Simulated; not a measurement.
Geometry optimisation, DFT PBEsol, scalar-relativistic, plane waves, PAW.

Input file:

```yaml
crystal:
  lattice:
    - [5.69296, 0.0, 0.0]
    - [-2.84648, 4.930248, 0.0]
    - [0.0, 0.0, 19.98855]
  atoms:
    - { symbol: W, position: [0.0, 0.0, 0.0500286] }
    - { symbol: C, position: [0.3333333, 0.1666667, 0.1199542] }
    - { symbol: W, position: [0.0, 0.0, 0.1898797] }
    - { symbol: C, position: [0.3333333, 0.1666667, 0.2598052] }
    - { symbol: W, position: [0.0, 0.0, 0.3297308] }
    - { symbol: C, position: [0.3333333, 0.1666667, 0.3996563] }
    - { symbol: W, position: [0.0, 0.5, 0.0500286] }
    - { symbol: C, position: [0.3333333, 0.6666667, 0.1199542] }
    - { symbol: W, position: [0.0, 0.5, 0.1898797] }
    - { symbol: C, position: [0.3333333, 0.6666667, 0.2598052] }
    - { symbol: W, position: [0.0, 0.5, 0.3297308] }
    - { symbol: C, position: [0.3333333, 0.6666667, 0.3996563] }
    - { symbol: W, position: [0.5, 0.0, 0.0500286] }
    - { symbol: C, position: [0.8333333, 0.1666667, 0.1199542] }
    - { symbol: W, position: [0.5, 0.0, 0.1898797] }
    - { symbol: C, position: [0.8333333, 0.1666667, 0.2598052] }
    - { symbol: W, position: [0.5, 0.0, 0.3297308] }
    - { symbol: C, position: [0.8333333, 0.1666667, 0.3996563] }
    - { symbol: W, position: [0.5, 0.5, 0.0500286] }
    - { symbol: C, position: [0.8333333, 0.6666667, 0.1199542] }
    - { symbol: W, position: [0.5, 0.5, 0.1898797] }
    - { symbol: C, position: [0.8333333, 0.6666667, 0.2598052] }
    - { symbol: W, position: [0.5, 0.5, 0.3297308] }
    - { symbol: C, position: [0.8333333, 0.6666667, 0.3996563] }
    - { symbol: Si, position: [0.5745335, 0.6709898, 0.5222265] }
    - { symbol: F, position: [0.7161816, 0.9692433, 0.4962376] }
    - { symbol: F, position: [0.2765395, 0.5145485, 0.4962376] }
    - { symbol: F, position: [0.7310297, 0.5294938, 0.4962376] }
    - { symbol: F, position: [0.5745335, 0.6709898, 0.6002712] }
basis:
  ecutwfc: 420.0
kpoints:
  mp_grid: { grid: [3, 3, 1] }
hamiltonian:
  xc: pbesol
  pseudopotentials: { kind: paw, paw: { folder: soft_1 } }
scf:
  occupations: { method: fermi_dirac, width: 0.1 }
  lower_state_search: "off"
relax:
  f_tol: 0.03
  max_steps: 60
  adjacent_minimum: "off"
  constraints: [{ sites: [0, 1, 6, 7, 12, 13, 18, 19] }]
```

Run as:

```bash
$ dft run input.yaml --threads 4 --pin off --max-ram 10240MiB --backend cpu --events-out ev --progress --plain --runs-dir out
```

Q: Where does it end, and by what steps?

A: It converged. The force dipped under the threshold on the way, but the program's further checks kept it going. Limits of this set-up: coarse k mesh, slab without dipole correction, no dispersion correction for a molecule that may bind weakly, PAW files made for another functional, a typed lattice constant that wasn't relaxed here. After 13 steps the energy has fallen by 4.390 eV; F27 moved furthest, 1.56 Å.

```json
{"step": "0", "energy less start (eV)": "0.0000", "largest force component (eV/Å)": "6.081", "accepted": "yes"}
{"step": "1", "energy less start (eV)": "-3.6822", "largest force component (eV/Å)": "0.833", "accepted": "yes"}
{"step": "2", "energy less start (eV)": "-4.1087", "largest force component (eV/Å)": "0.329", "accepted": "yes"}
{"step": "3", "energy less start (eV)": "-4.2533", "largest force component (eV/Å)": "0.257", "accepted": "yes"}
{"step": "4", "energy less start (eV)": "-4.3169", "largest force component (eV/Å)": "0.125", "accepted": "yes"}
{"step": "5", "energy less start (eV)": "-4.3453", "largest force component (eV/Å)": "0.151", "accepted": "yes"}
{"step": "6", "energy less start (eV)": "-4.3620", "largest force component (eV/Å)": "0.036", "accepted": "yes"}
{"step": "7", "energy less start (eV)": "-4.3677", "largest force component (eV/Å)": "0.277", "accepted": "yes"}
{"step": "8", "energy less start (eV)": "-4.3744", "largest force component (eV/Å)": "0.352", "accepted": "yes"}
{"step": "9", "energy less start (eV)": "-4.3835", "largest force component (eV/Å)": "0.171", "accepted": "yes"}
{"step": "10", "energy less start (eV)": "-4.3882", "largest force component (eV/Å)": "0.036", "accepted": "yes"}
{"step": "11", "energy less start (eV)": "-4.3890", "largest force component (eV/Å)": "0.006", "accepted": "yes"}
{"step": "12", "energy less start (eV)": "-4.3893", "largest force component (eV/Å)": "0.087", "accepted": "yes"}
{"step": "13", "energy less start (eV)": "-4.3896", "largest force component (eV/Å)": "0.021", "accepted": "yes"}
```

```xyz
29
Lattice="5.6930 0.0000 0.0000 -2.8465 4.9302 0.0000 0.0000 0.0000 19.9886" Properties=species:S:1:pos:R:3
W 0.000 0.000 1.000
C 1.423 0.822 2.398
W 0.000 0.000 3.832
C 1.423 0.822 5.217
W 0.000 0.000 6.734
C 1.423 0.821 7.858
W -1.423 2.465 1.000
C 0.000 3.287 2.398
W -1.423 2.465 3.832
C 0.000 3.287 5.217
W -1.424 2.465 6.734
C -0.001 3.288 7.858
W 2.846 0.000 1.000
C 4.270 0.822 2.398
W 2.846 0.000 3.832
C 4.270 0.822 5.217
W 2.846 0.000 6.734
C 4.269 0.822 7.857
W 1.423 2.465 1.000
C 2.846 3.287 2.398
W 1.423 2.465 3.832
C 2.846 3.287 5.217
W 1.423 2.466 6.735
C 2.847 3.287 7.858
Si 1.404 3.109 11.623
F 0.723 4.357 10.959
F 0.684 1.793 11.160
F 2.923 3.053 11.227
F 1.288 3.233 13.186
```

Whether the end is a true minimum wasn't checked by a vibrational analysis.

Time of the run: 3.2 min on 4 threads of Arm Neoverse V1, on a shared host, peak memory 1.8 GiB.
